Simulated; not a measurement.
LiRh:

```
Rh Li
1.0
     2.65230    0.00000    0.00000
    -1.32615    2.29696    0.00000
     0.00000    0.00000    4.32660
Rh Li
1 1
Direct
  0.66667 0.33333 0.00000
  0.00000 0.00000 0.50000
```

The cell comes from a database or a generator and needn't be the stable form of this composition.

```yaml
Program: an electronic-structure code
Task: relaxation of cell and atoms
Functional: revPBE
Potentials_or_basis: all-electron LAPW, scalar-relativistic
Basis_error_allowed: 0.001 eV/atom
k_mesh: 11 × 11 × 6
Occupations: fermi-dirac, width 0.05 eV
Spin: no spin polarisation
```

At the start: volume 13.18 Å³/atom.

Where does the relaxation end?

Over 5 steps the energy falls by 6.5 meV/atom and the volume is 13.70 Å³/atom (+3.9 %); space group P-6m2 (No. 187, to 0.05 Å).

The path:
```
step  energy change (eV)  largest force (eV/Å)  volume (Å³)
   1              0.0000                0.0000        26.36
   2             -0.0119                0.0000        27.62
   3             -0.0130                0.0000        27.41
   4             -0.0130                0.0000        27.39
   5             -0.0130                0.0000        27.39
```

Final structure:
```
CELL_PARAMETERS angstrom
2.68180 0.00000 0.00000
-1.34090 2.32251 0.00000
0.00000 0.00000 4.39822
ATOMIC_POSITIONS crystal
Rh 0.66667 0.33333 0.00000
Li 0.00000 0.00000 0.50000
```

Time and hardware: the revPBE cell relaxation behind this (2 atoms in its input) took 59 s of wall time on one thread of Arm Neoverse V1, with a peak memory of 0.33 GiB. Launch command: `dft run input.yaml --threads 1 --pin off --max-ram 3072MiB --backend cpu --events-out ev --progress --plain --runs-dir out`. The host was shared, so the time is rough. The program was a development build.
